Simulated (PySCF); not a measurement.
# From one method to the next for SrCl⁺

Starting from one script, swap the method and compare what comes out for SrCl⁺.

The runs use PySCF 2.14.0; method and basis as typed in the scripts.

4 further runs of the same task are left out: 4 that didn't finish.

### 1 The system as given

SrCl⁺: 2 atoms, charge 1, spin multiplicity 1.

Bond lengths: Sr1–Cl2 2.585 Å.

### 2 Base script

File input.py:

```python
from pyscf import gto, scf, mp

mol = gto.M(
    atom='Sr 0 0 0; Cl 0 0 2.585',
    basis='crenbl',
    ecp={'Sr': 'crenbl', 'Cl': 'crenbl'},
    charge=1,
    spin=0,
    verbose=4,
)
mf = scf.RHF(mol)
mf.kernel()
mp.MP2(mf).kernel()
mf.dip_moment()
print('orbital energies (hartree):', mf.mo_energy[..., max(0, mol.nelec[1]-3):mol.nelec[0]+3].round(4))
```

Launch:

```sh
$ OMP_NUM_THREADS=1 python input.py
```

Standard output (excerpt; [...] marks lines left out):

```text
[lines on the frontier levels of each cycle are left out]
PySCF version 2.14.0

[INPUT] verbose = 4
[INPUT] num. atoms = 2
[INPUT] num. electrons = 16
[INPUT] charge = 1
[INPUT] spin (= nelec alpha-beta = 2S) = 0
[INPUT] symmetry False subgroup None
[INPUT] Mole.unit = angstrom
[INPUT] Symbol           X                Y                Z      unit          X                Y                Z       unit  Magmom
[INPUT]  1 Sr     0.000000000000   0.000000000000   0.000000000000 AA    0.000000000000   0.000000000000   0.000000000000 Bohr   0.0
[INPUT]  2 Cl     0.000000000000   0.000000000000   2.585000000000 AA    0.000000000000   0.000000000000   4.884942032001 Bohr   0.0

nuclear repulsion = 14.3297503924178
number of shells = 18
number of NR pGTOs = 36
number of NR cGTOs = 36
basis = crenbl
ecp = {'Sr': 'crenbl', 'Cl': 'crenbl'}

******** <class 'pyscf.scf.hf.RHF'> ********
method = RHF
initial guess = minao
damping factor = 0
level_shift factor = 0
DIIS = <class 'pyscf.scf.diis.CDIIS'>
diis_start_cycle = 1
diis_space = 8
diis_damp = 0
SCF conv_tol = 1e-09
SCF conv_tol_grad = None
SCF max_cycles = 50
direct_scf = True
direct_scf_tol = 1e-13
Set gradient conv threshold to 3.16228e-05
Initial guess from minao.
init E= -21.273093405359
cycle= 1 E= -44.8507536535234  delta_E= -23.6  |g|= 0.838  |ddm|= 11.3
cycle= 2 E= -44.8847669377311  delta_E= -0.034  |g|= 0.061  |ddm|= 0.491
cycle= 3 E= -44.8854917353084  delta_E= -0.000725  |g|= 0.0135  |ddm|= 0.113
cycle= 4 E= -44.8855609059266  delta_E= -6.92e-05  |g|= 0.0024  |ddm|= 0.0234
cycle= 5 E= -44.8855662248149  delta_E= -5.32e-06  |g|= 0.000463  |ddm|= 0.00868
cycle= 6 E= -44.8855666201228  delta_E= -3.95e-07  |g|= 0.000158  |ddm|= 0.0028
cycle= 7 E= -44.885566667179  delta_E= -4.71e-08  |g|= 2.36e-05  |ddm|= 0.0014
cycle= 8 E= -44.8855666678912  delta_E= -7.12e-10  |g|= 4.03e-06  |ddm|= 0.000141
Extra cycle  E= -44.8855666679097  delta_E= -1.85e-11  |g|= 1.51e-06  |ddm|= 1.35e-05
converged SCF energy = -44.8855666679097

******** <class 'pyscf.mp.mp2.RMP2'> ********
nocc = 8, nmo = 36
E(RMP2) = -44.9503513965631  E_corr = -0.0647847286533855
E(SCS-RMP2) = -44.9510074644723  E_corr = -0.0654407965625696
E_corr(same-spin) = -0.0141933205632612
E_corr(oppo-spin) = -0.0505914080901244

WARN: System has nonzero charge 1; the dipole moment is origin-dependent.
Location of origin: [0. 0. 0.]

Dipole moment(X, Y, Z, Debye): -0.00000, -0.00000, -10.48093
orbital energies (hartree): [-0.5343 -0.522  -0.522  -0.2112 -0.1214 -0.1214]
```

Wall time 0.87 s (1 thread of Arm Neoverse V2, shared host); peak memory 0.11 GiB.

Base result: E(SCF) = -44.885567 Eh, 8 cycles, E(MP2) − E(SCF) = -0.06478 Eh.

The bond length is a typed value, not an optimised one. The dipole of an ion depends on the origin.

### 3 Polarisability

Edit 1 changes step after the SCF: mp2 → polarizability.

input.py: that of step 2 with these lines changed.

```diff
@@ -1,2 +1,3 @@
-from pyscf import gto, scf, mp
+from pyscf import gto, scf
+from pyscf.prop.polarizability import rhf as pol
 
@@ -12,3 +13,4 @@
 mf.kernel()
-mp.MP2(mf).kernel()
+print('polarizability (a.u.)')
+print(pol.Polarizability(mf).polarizability().round(4))
 mf.dip_moment()
```

Launch:

```sh
$ OMP_NUM_THREADS=1 python input.py
```

Standard output (excerpt; [...] marks lines left out):

```text
[lines on the frontier levels of each cycle are left out]
[... 36 set-up lines left out, the same as in an earlier log ...]
init E= -21.273093405359
cycle= 1 E= -44.8507536535234  delta_E= -23.6  |g|= 0.838  |ddm|= 11.3
cycle= 2 E= -44.8847669377311  delta_E= -0.034  |g|= 0.061  |ddm|= 0.491
cycle= 3 E= -44.8854917353084  delta_E= -0.000725  |g|= 0.0135  |ddm|= 0.113
cycle= 4 E= -44.8855609059266  delta_E= -6.92e-05  |g|= 0.0024  |ddm|= 0.0234
cycle= 5 E= -44.8855662248149  delta_E= -5.32e-06  |g|= 0.000463  |ddm|= 0.00868
cycle= 6 E= -44.8855666201228  delta_E= -3.95e-07  |g|= 0.000158  |ddm|= 0.0028
cycle= 7 E= -44.885566667179  delta_E= -4.71e-08  |g|= 2.36e-05  |ddm|= 0.0014
cycle= 8 E= -44.8855666678912  delta_E= -7.12e-10  |g|= 4.03e-06  |ddm|= 0.000141
Extra cycle  E= -44.8855666679097  delta_E= -1.85e-11  |g|= 1.51e-06  |ddm|= 1.35e-05
converged SCF energy = -44.8855666679097
polarizability (a.u.)
Isotropic polarizability 17.1328641587
Polarizability anisotropy 17.9033428928
[[11.1651  0.     -0.    ]
 [ 0.     11.1651 -0.    ]
 [-0.     -0.     29.0684]]

WARN: System has nonzero charge 1; the dipole moment is origin-dependent.
Location of origin: [0. 0. 0.]

Dipole moment(X, Y, Z, Debye): -0.00000, -0.00000, -10.48093
orbital energies (hartree): [-0.5343 -0.522  -0.522  -0.2112 -0.1214 -0.1214]
```

Run time: 0.69 s. Hardware: 1 thread of Arm Neoverse V2, shared host.

Outcome: E(SCF) = -44.885567 Eh (no change), 8 cycles, α(xx, yy, zz) = 11.2, 11.2, 29.1 bohr³.

### 4 Population analysis

Edit 2 changes step after the SCF: mp2 → analyze.

input.py: that of step 2 with these lines changed.

```diff
@@ -1,2 +1,2 @@
-from pyscf import gto, scf, mp
+from pyscf import gto, scf
 
@@ -12,3 +12,3 @@
 mf.kernel()
-mp.MP2(mf).kernel()
+mf.mulliken_pop()
 mf.dip_moment()
```

Launch:

```sh
$ OMP_NUM_THREADS=1 python input.py
```

Standard output (excerpt; [...] marks lines left out):

```text
[lines on the frontier levels of each cycle are left out]
[... 36 set-up lines left out, the same as in an earlier log ...]
init E= -21.273093405359
cycle= 1 E= -44.8507536535234  delta_E= -23.6  |g|= 0.838  |ddm|= 11.3
cycle= 2 E= -44.8847669377311  delta_E= -0.034  |g|= 0.061  |ddm|= 0.491
cycle= 3 E= -44.8854917353084  delta_E= -0.000725  |g|= 0.0135  |ddm|= 0.113
cycle= 4 E= -44.8855609059266  delta_E= -6.92e-05  |g|= 0.0024  |ddm|= 0.0234
cycle= 5 E= -44.8855662248149  delta_E= -5.32e-06  |g|= 0.000463  |ddm|= 0.00868
cycle= 6 E= -44.8855666201228  delta_E= -3.95e-07  |g|= 0.000158  |ddm|= 0.0028
cycle= 7 E= -44.885566667179  delta_E= -4.71e-08  |g|= 2.36e-05  |ddm|= 0.0014
cycle= 8 E= -44.8855666678912  delta_E= -7.12e-10  |g|= 4.03e-06  |ddm|= 0.000141
Extra cycle  E= -44.8855666679097  delta_E= -1.85e-11  |g|= 1.51e-06  |ddm|= 1.35e-05
converged SCF energy = -44.8855666679097
 ** Mulliken pop  **
pop of  0 Sr 4s          -1.48509
pop of  0 Sr 5s           2.04669
pop of  0 Sr 6s           1.42884
pop of  0 Sr 7s           0.15891
pop of  0 Sr 8s          -0.02863
pop of  0 Sr 4px         -0.07408
pop of  0 Sr 4py         -0.07408
pop of  0 Sr 4pz         -0.07583
pop of  0 Sr 5px          1.16246
pop of  0 Sr 5py          1.16246
pop of  0 Sr 5pz          1.18356
pop of  0 Sr 6px          0.89955
pop of  0 Sr 6py          0.89955
pop of  0 Sr 6pz          0.89114
pop of  0 Sr 7px          0.05850
pop of  0 Sr 7py          0.05850
pop of  0 Sr 7pz          0.01566
pop of  0 Sr 8px         -0.00135
pop of  0 Sr 8py         -0.00135
pop of  0 Sr 8pz          0.00749
pop of  1 Cl 3s          -0.00004
pop of  1 Cl 4s          -0.22298
pop of  1 Cl 5s           1.16405
pop of  1 Cl 6s           1.05859
pop of  1 Cl 3px         -0.00069
pop of  1 Cl 3py         -0.00069
pop of  1 Cl 3pz         -0.00065
pop of  1 Cl 4px         -0.00810
pop of  1 Cl 4py         -0.00810
pop of  1 Cl 4pz         -0.00793
pop of  1 Cl 5px          0.85756
pop of  1 Cl 5py          0.85756
pop of  1 Cl 5pz          0.82080
pop of  1 Cl 6px          1.10617
pop of  1 Cl 6py          1.10617
pop of  1 Cl 6pz          1.04543
 ** Mulliken atomic charges  **
charge of    0Sr =      1.76714
charge of    1Cl =     -0.76714

WARN: System has nonzero charge 1; the dipole moment is origin-dependent.
Location of origin: [0. 0. 0.]

Dipole moment(X, Y, Z, Debye): -0.00000, -0.00000, -10.48093
orbital energies (hartree): [-0.5343 -0.522  -0.522  -0.2112 -0.1214 -0.1214]
```

Run time: 0.57 s. Hardware: 1 thread of Arm Neoverse V2, shared host.

Outcome: E(SCF) = -44.885567 Eh (no change), 8 cycles.

### 5 X3lyp (RKS)

Edit 3 changes functional: none (Hartree–Fock) → x3lyp; SCF type: RHF → RKS; step after the SCF: mp2 → analyze.

input.py: that of step 2 with these lines changed.

```diff
@@ -1,2 +1,2 @@
-from pyscf import gto, scf, mp
+from pyscf import gto, dft
 
@@ -10,5 +10,5 @@
 )
-mf = scf.RHF(mol)
+mf = dft.RKS(mol, xc='x3lyp')
 mf.kernel()
-mp.MP2(mf).kernel()
+mf.mulliken_pop()
 mf.dip_moment()
```

Launch:

```sh
$ OMP_NUM_THREADS=1 python input.py
```

Standard output:

```text
[... 20 set-up lines left out, the same as in an earlier log ...]
******** <class 'pyscf.dft.rks.RKS'> ********
method = RKS
[... 12 set-up lines left out, the same as in an earlier log ...]
XC library pyscf.dft.libxc version 7.0.0
    S. Lehtola, C. Steigemann, M. J.T. Oliveira, and M. A.L. Marques.,  SoftwareX 7, 1–5 (2018)
XC functionals = x3lyp
    X. Xu and W. A. Goddard.,  Proc. Natl. Acad. Sci. U. S. A. 101, 2673 (2004)
radial grids:
    Treutler-Ahlrichs [JCP 102, 346 (1995); DOI:10.1063/1.469408] (M4) radial grids
[... 1 set-up line left out, the same as in an earlier log ...]
becke partition: Becke, JCP 88, 2547 (1988); DOI:10.1063/1.454033
pruning grids: <function nwchem_prune>
grids dens level: 3
symmetrized grids: False
atomic radii adjust function: <function treutler_atomic_radii_adjust>
small_rho_cutoff = 0
[... 2 set-up lines left out, the same as in an earlier log ...]
tot grids = 40792
init E= -22.0423459512865
  HOMO = -0.466126768634759  LUMO = -0.189379265474181  gap/eV = 7.53068
cycle= 1 E= -45.2733087534836  delta_E= -23.2  |g|= 0.774  |ddm|= 10.3
  HOMO = -0.274255803522751  LUMO = -0.259708750292434  gap/eV = 0.39585
cycle= 2 E= -44.5018188042297  delta_E= 0.771  |g|= 1.36  |ddm|= 4.56
  HOMO = -0.498979247408312  LUMO = -0.279551861522026  gap/eV = 5.97092
cycle= 3 E= -45.360259213829  delta_E= -0.858  |g|= 0.209  |ddm|= 4.56
  HOMO = -0.410973154334896  LUMO = -0.296918771188974  gap/eV = 3.10358
cycle= 4 E= -45.3812973376301  delta_E= -0.021  |g|= 0.0329  |ddm|= 0.898
  HOMO = -0.407398611297945  LUMO = -0.296572774301958  gap/eV = 3.01572
cycle= 5 E= -45.3815578030749  delta_E= -0.00026  |g|= 0.0112  |ddm|= 0.107
  HOMO = -0.410537207299176  LUMO = -0.296106735165166  gap/eV = 3.11381
cycle= 6 E= -45.3816031866463  delta_E= -4.54e-05  |g|= 0.00225  |ddm|= 0.0223
  HOMO = -0.411327772502816  LUMO = -0.295893882927041  gap/eV = 3.14112
cycle= 7 E= -45.3816055767791  delta_E= -2.39e-06  |g|= 6.31e-05  |ddm|= 0.00875
  HOMO = -0.411338943838274  LUMO = -0.295902278294931  gap/eV = 3.14119
cycle= 8 E= -45.3816055785977  delta_E= -1.82e-09  |g|= 3.88e-06  |ddm|= 0.000147
  HOMO = -0.411338741101016  LUMO = -0.295901977444541  gap/eV = 3.14119
cycle= 9 E= -45.3816055786114  delta_E= -1.36e-11  |g|= 2.55e-07  |ddm|= 1.81e-05
  HOMO = -0.41133858396574  LUMO = -0.295901963745449  gap/eV = 3.14119
Extra cycle  E= -45.3816055786115  delta_E= -8.53e-14  |g|= 2.13e-07  |ddm|= 1.92e-06
converged SCF energy = -45.3816055786115
 ** Mulliken pop  **
pop of  0 Sr 4s          -1.54512
pop of  0 Sr 5s           2.14283
pop of  0 Sr 6s           1.39920
pop of  0 Sr 7s           0.29531
pop of  0 Sr 8s          -0.05005
pop of  0 Sr 4px         -0.07555
pop of  0 Sr 4py         -0.07555
pop of  0 Sr 4pz         -0.07669
pop of  0 Sr 5px          1.16781
pop of  0 Sr 5py          1.16781
pop of  0 Sr 5pz          1.18066
pop of  0 Sr 6px          0.89202
pop of  0 Sr 6py          0.89202
pop of  0 Sr 6pz          0.88955
pop of  0 Sr 7px          0.08413
pop of  0 Sr 7py          0.08413
pop of  0 Sr 7pz          0.01269
pop of  0 Sr 8px         -0.00194
pop of  0 Sr 8py         -0.00194
pop of  0 Sr 8pz          0.00898
pop of  1 Cl 3s          -0.00002
pop of  1 Cl 4s          -0.23403
pop of  1 Cl 5s           1.24243
pop of  1 Cl 6s           0.99856
pop of  1 Cl 3px         -0.00064
pop of  1 Cl 3py         -0.00064
pop of  1 Cl 3pz         -0.00057
pop of  1 Cl 4px         -0.00904
pop of  1 Cl 4py         -0.00904
pop of  1 Cl 4pz         -0.00840
pop of  1 Cl 5px          0.87415
pop of  1 Cl 5py          0.87415
pop of  1 Cl 5pz          0.79322
pop of  1 Cl 6px          1.06906
pop of  1 Cl 6py          1.06906
pop of  1 Cl 6pz          0.95144
 ** Mulliken atomic charges  **
charge of    0Sr =      1.60970
charge of    1Cl =     -0.60970

WARN: System has nonzero charge 1; the dipole moment is origin-dependent.
Location of origin: [0. 0. 0.]

Dipole moment(X, Y, Z, Debye):  0.00000, -0.00000, -8.57793
orbital energies (hartree): [-0.4317 -0.4113 -0.4113 -0.2959 -0.1876 -0.1876]
```

It took 1.3 s on 1 thread of Arm Neoverse V2, shared host; peak memory 0.17 GiB.

This run: E(SCF) = -45.381606 Eh, 9 cycles.

### 6 TDA

Edit 4 changes step after the SCF: mp2 → tda; number of roots: none → 8.

input.py: that of step 2 with these lines changed.

```diff
@@ -1,2 +1,2 @@
-from pyscf import gto, scf, mp
+from pyscf import gto, scf, tdscf
 
@@ -12,3 +12,6 @@
 mf.kernel()
-mp.MP2(mf).kernel()
+td = tdscf.TDA(mf)
+td.nstates = 8
+td.kernel()
+td.analyze(verbose=3)
 mf.dip_moment()
```

Launch:

```sh
$ OMP_NUM_THREADS=1 python input.py
```

Standard output (excerpt; [...] marks lines left out):

```text
[lines on the frontier levels of each cycle are left out]
[... 36 set-up lines left out, the same as in an earlier log ...]
init E= -21.273093405359
cycle= 1 E= -44.8507536535234  delta_E= -23.6  |g|= 0.838  |ddm|= 11.3
cycle= 2 E= -44.8847669377311  delta_E= -0.034  |g|= 0.061  |ddm|= 0.491
cycle= 3 E= -44.8854917353084  delta_E= -0.000725  |g|= 0.0135  |ddm|= 0.113
cycle= 4 E= -44.8855609059266  delta_E= -6.92e-05  |g|= 0.0024  |ddm|= 0.0234
cycle= 5 E= -44.8855662248149  delta_E= -5.32e-06  |g|= 0.000463  |ddm|= 0.00868
cycle= 6 E= -44.8855666201228  delta_E= -3.95e-07  |g|= 0.000158  |ddm|= 0.0028
cycle= 7 E= -44.885566667179  delta_E= -4.71e-08  |g|= 2.36e-05  |ddm|= 0.0014
cycle= 8 E= -44.8855666678912  delta_E= -7.12e-10  |g|= 4.03e-06  |ddm|= 0.000141
Extra cycle  E= -44.8855666679097  delta_E= -1.85e-11  |g|= 1.51e-06  |ddm|= 1.35e-05
converged SCF energy = -44.8855666679097

******** <class 'pyscf.tdscf.rhf.TDA'> for <class 'pyscf.scf.hf.RHF'> ********
nstates = 8 singlet
deg_eia_thresh = 1.000e-03
wfnsym = None
conv_tol = 1e-05
eigh lindep = 1e-12
eigh level_shift = 0
eigh max_cycle = 100

Excitation energies (eV)
[4.34009786 4.34009786 5.03169287 6.78171836 6.78171836 6.80484903
 7.14335743 7.14335743]

** Singlet excitation energies and oscillator strengths **
Excited State   1:      4.34010 eV    285.67 nm  f=0.0254
Excited State   2:      4.34010 eV    285.67 nm  f=0.0254
Excited State   3:      5.03169 eV    246.41 nm  f=0.1605
Excited State   4:      6.78172 eV    182.82 nm  f=0.0000
Excited State   5:      6.78172 eV    182.82 nm  f=0.0000
Excited State   6:      6.80485 eV    182.20 nm  f=0.0000
Excited State   7:      7.14336 eV    173.57 nm  f=0.0526
Excited State   8:      7.14336 eV    173.57 nm  f=0.0526

WARN: System has nonzero charge 1; the dipole moment is origin-dependent.
Location of origin: [0. 0. 0.]

Dipole moment(X, Y, Z, Debye): -0.00000, -0.00000, -10.48093
orbital energies (hartree): [-0.5343 -0.522  -0.522  -0.2112 -0.1214 -0.1214]
```

It took 0.83 s on 1 thread of Arm Neoverse V2, shared host.

This run: E(SCF) = -44.885567 Eh (no change), 8 cycles, excitations 4.34, 4.34, 5.03, 6.78, 6.78 eV.

Spectrum from the printed roots.

```json
{"excitation energy (eV)": "4.34", "relative intensity": "32"}
{"excitation energy (eV)": "5.03", "relative intensity": "100"}
{"excitation energy (eV)": "7.14", "relative intensity": "66"}
```

[end of part 1 of 2]
